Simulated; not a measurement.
# WS₂: a line through an energy map, part 2 of 2

Aim: follow the energy of WS₂ (P-3m1, No. 164; 6 atoms in the cell) along one coordinate, amplitude of mode 9 (294 cm⁻¹), with the other held at amplitude of mode 11 (350 cm⁻¹) = −0.086 Å.

DFT PBE+D3(BJ), scalar-relativistic, plane waves, PAW.

## (7) Point (−0.042 Å, −0.086 Å)

The input, input.yaml:

```yaml
crystal:
  lattice:
    - [3.1540686901, 0.0, 0.0]
    - [-1.5770343451, 2.7315036109, 0.0]
    - [0.0, 0.0, 12.1427509846]
  atoms:
    - { symbol: W, position: [0.3334679831, 0.6666666667, 0.7499331087] }
    - { symbol: W, position: [0.6761461264, 0.3333333333, 0.2500668913] }
    - { symbol: S, position: [0.2926540969, 0.6666666667, 0.1203774713] }
    - { symbol: S, position: [0.6531389394, 0.3333333333, 0.6202447091] }
    - { symbol: S, position: [0.3193379496, 0.6666666667, 0.3797552909] }
    - { symbol: S, position: [0.6797393235, 0.3333333333, 0.8796225287] }
basis:
  ecutwfc: 420
kpoints:
  mp_grid: { grid: [12, 12, 4] }
hamiltonian:
  xc: pbe
  dispersion: d3bj
scf:
  occupations: { method: gaussian, width: 0.05 }
output:
  forces: true
  stress: true
  eigenvalues: true
```

Started as:

```sh
$ dft run input.yaml --threads 2 --pin off --max-ram 4096MiB --backend cpu --events-out ev --progress --plain --runs-dir out
```

Log, cut to the lines that bear on the results:

```text
Warning: RAYON_NUM_THREADS=2 ignored (pool sized by the plan → 2); use --threads N
[...]
Pseudopotentials: kind: paw
Pseudopotential: W, paw, valence charge 14, recommended cutoff 420 eV (normal), W.paw
Pseudopotential: S, paw, valence charge 6, recommended cutoff 420 eV (normal), S.paw
Functional definition: PBE
[...]
Crystal: 6 atoms, lattice volume = 104.614 Å³
Basis set: ecut = 420 eV, 2033 PW (Γ), exchange–correlation on 48×48×180 points (8 copies of the dense FFT grid, shifted against one another)
Bands: 32, of which v1, the nominal top of the filled ones, is band 26 counted from 1 (25 counted from 0)
Symmetry: 1 space group operations
Space group: P1 (ITA 1), of the structure as read, at distance tolerance 4.7e-5 Å
k-points: 292 of 576 (time reversal used)
[...]
SCF iter   1: F=—  HF=-24385.130556 eV  |F-HF|=—  |Δ(HF+E_count)|=         —  Δρ=5.18e-3  dr2=1.11e-2  ethr=1.77e-3  ⟨swp⟩=6.3  Hψ=43837  notcnv=0
[...]
SCF iter   8: F=-24385.140196 eV  HF=-24385.140196 eV  |F-HF|=1.09e-10  |Δ(HF+E_count)|=   8.08e-9  Δρ=1.43e-6  dr2=3.24e-9  ethr=1.92e-10  ⟨swp⟩=4.9  Hψ=31661  notcnv=0
[...]
SCF converged after 8 iterations
Free energy (F): -24385.140196 eV
[...]
E sigma→0 (E₀):  -24385.140196 eV
Fermi energy:    12.481971 eV
[...]
--- Forces (eV/Å), atoms counted from 1 ---
  atom   1  W     -0.03350205     0.02796722     0.00372739
  atom   2  W     -2.45504822    -0.10003950     0.23665751
  atom   3  S      1.66193190     0.13157853    -0.31618107
  atom   4  S      0.43748060    -0.01473607    -0.02310733
  atom   5  S      0.80781495    -0.03017845     0.07790872
  atom   6  S     -0.41867721    -0.01459171     0.02100298
[...]
--- Stress (GPa, compression-positive) ---
        0.357522       1.304530      -3.900992
        1.304530       0.416971      -0.369507
       -3.900992      -0.369506       1.030890
  P = ⅓ Tr σ = 0.6018 GPa (6.018 kbar)
--- Band table (eV; the first three rows and the last of 292) ---
[...]
```

Run time: 13 s. Hardware: 2 threads of AMD EPYC 9R45 (Zen 5), shared host; peak memory 0.95 GiB.

On the map this point reads 180 meV.

## (8) Point (−0.021 Å, −0.086 Å)

The input, input.yaml:

```yaml
crystal:
  lattice:
    - [3.1540686901, 0.0, 0.0]
    - [-1.5770343451, 2.7315036109, 0.0]
    - [0.0, 0.0, 12.1427509846]
  atoms:
    - { symbol: W, position: [0.333465691, 0.6666666667, 0.7499331087] }
    - { symbol: W, position: [0.6761484185, 0.3333333333, 0.2500668913] }
    - { symbol: S, position: [0.2992971206, 0.6666666667, 0.1203774713] }
    - { symbol: S, position: [0.6597970062, 0.3333333333, 0.6202447091] }
    - { symbol: S, position: [0.3126798828, 0.6666666667, 0.3797552909] }
    - { symbol: S, position: [0.6730962999, 0.3333333333, 0.8796225287] }
basis:
  ecutwfc: 420
kpoints:
  mp_grid: { grid: [12, 12, 4] }
hamiltonian:
  xc: pbe
  dispersion: d3bj
scf:
  occupations: { method: gaussian, width: 0.05 }
output:
  forces: true
  stress: true
  eigenvalues: true
```

Started as:

```sh
$ dft run input.yaml --threads 2 --pin off --max-ram 4096MiB --backend cpu --events-out ev --progress --plain --runs-dir out
```

Log, cut to the lines that bear on the results:

```text
Warning: RAYON_NUM_THREADS=2 ignored (pool sized by the plan → 2); use --threads N
[...]
Pseudopotentials: kind: paw
Pseudopotential: W, paw, valence charge 14, recommended cutoff 420 eV (normal), W.paw
Pseudopotential: S, paw, valence charge 6, recommended cutoff 420 eV (normal), S.paw
Functional definition: PBE
[...]
Crystal: 6 atoms, lattice volume = 104.614 Å³
Basis set: ecut = 420 eV, 2033 PW (Γ), exchange–correlation on 48×48×180 points (8 copies of the dense FFT grid, shifted against one another)
Bands: 32, of which v1, the nominal top of the filled ones, is band 26 counted from 1 (25 counted from 0)
Symmetry: 1 space group operations
Space group: P1 (ITA 1), of the structure as read, at distance tolerance 4.7e-5 Å
k-points: 292 of 576 (time reversal used)
[...]
SCF iter   1: F=—  HF=-24385.157352 eV  |F-HF|=—  |Δ(HF+E_count)|=         —  Δρ=5.18e-3  dr2=1.08e-2  ethr=1.77e-3  ⟨swp⟩=6.3  Hψ=43846  notcnv=0
[...]
SCF iter   8: F=-24385.167044 eV  HF=-24385.167044 eV  |F-HF|=4.44e-10  |Δ(HF+E_count)|=   1.02e-8  Δρ=1.57e-6  dr2=3.45e-9  ethr=1.92e-10  ⟨swp⟩=4.7  Hψ=31252  notcnv=0
[...]
SCF converged after 8 iterations
Free energy (F): -24385.167044 eV
[...]
E sigma→0 (E₀):  -24385.167044 eV
Fermi energy:    12.479661 eV
[...]
--- Forces (eV/Å), atoms counted from 1 ---
  atom   1  W     -0.03294538     0.00652085     0.00211289
  atom   2  W     -2.45707368    -0.07890820     0.11842808
  atom   3  S      1.45015166     0.08024646    -0.24050504
  atom   4  S      0.22319784    -0.00349139    -0.00557120
  atom   5  S      1.02164097    -0.00092515     0.12030563
  atom   6  S     -0.20497152    -0.00344259     0.00523296
[...]
--- Stress (GPa, compression-positive) ---
        0.304016       1.306083      -1.954207
        1.306083       0.365350      -0.185467
       -1.954207      -0.185467       0.860118
  P = ⅓ Tr σ = 0.5098 GPa (5.098 kbar)
--- Band table (eV; the first three rows and the last of 292) ---
[...]
```

It took 14 s on 2 threads of AMD EPYC 9R45 (Zen 5), shared host; peak memory 0.94 GiB.

Energy on the map's scale: 153 meV.

## (9) What came out

This closing draws on all 2 parts.

```
amplitude of mode 9 (294 cm⁻¹), largest displacement (Å)  step  energy (meV)  slope (meV per Å)  pressure (GPa)  band gap on the k-mesh (eV)  largest force on an atom (eV/Å)
                                                  −0.105     3           368              −4253            1.25                        0.834                            2.525
                                                  −0.084     4           287              −3406            0.97                        0.840                            2.500
                                                  −0.063     6           225              −2556            0.76                        0.844                            2.481
                                                  −0.042     7           180              −1705            0.60                        0.847                            2.468
                                                  −0.021     8           153               −852            0.51                        0.849                            2.461
                                                   0.000     –           144                  1            0.48                        0.849                            2.459
                                                   0.021     –           153                854            0.51                        0.849                            2.462
                                                   0.042     –           180               1707            0.60                        0.847                            2.471
                                                   0.063     –           225               2558            0.76                        0.844                            2.485
                                                   0.084     –           288               3408            0.97                        0.839                            2.505
                                                   0.105     –           368               4255            1.25                        0.834                            2.532
```

Energies count from the relaxed high-symmetry cell. Rows without a step come from runs not printed here or follow by symmetry. Slopes come from the forces (and the stress, where the cell changes), not from differences of energies.

| run | outcome |
| --- | --- |
| step 5, run with dispersion d3bjatm (against step 4) | +29.8 meV/atom; the pressure goes from 1.0 to 1.5 GPa |

In words: The lowest point of the line is at 0.000 Å, 144 meV from the zero. Energies and slopes round the minimum, fitted together, put the minimum at 0.0000 Å, with a curvature of about 41000 meV per Å². The highest point computed, at 0.105 Å, lies 224 meV above the lowest. This is one cut through a surface in two coordinates; the map's lowest point lies off it. With the other coordinates free, the energies away from the reference would be the same or lower. Spin-orbit coupling is left out, which matters for the bands of W.

The gaps are Kohn-Sham values of a semilocal functional, not quasiparticle or optical gaps. Such gaps usually fall short of the measured ones.
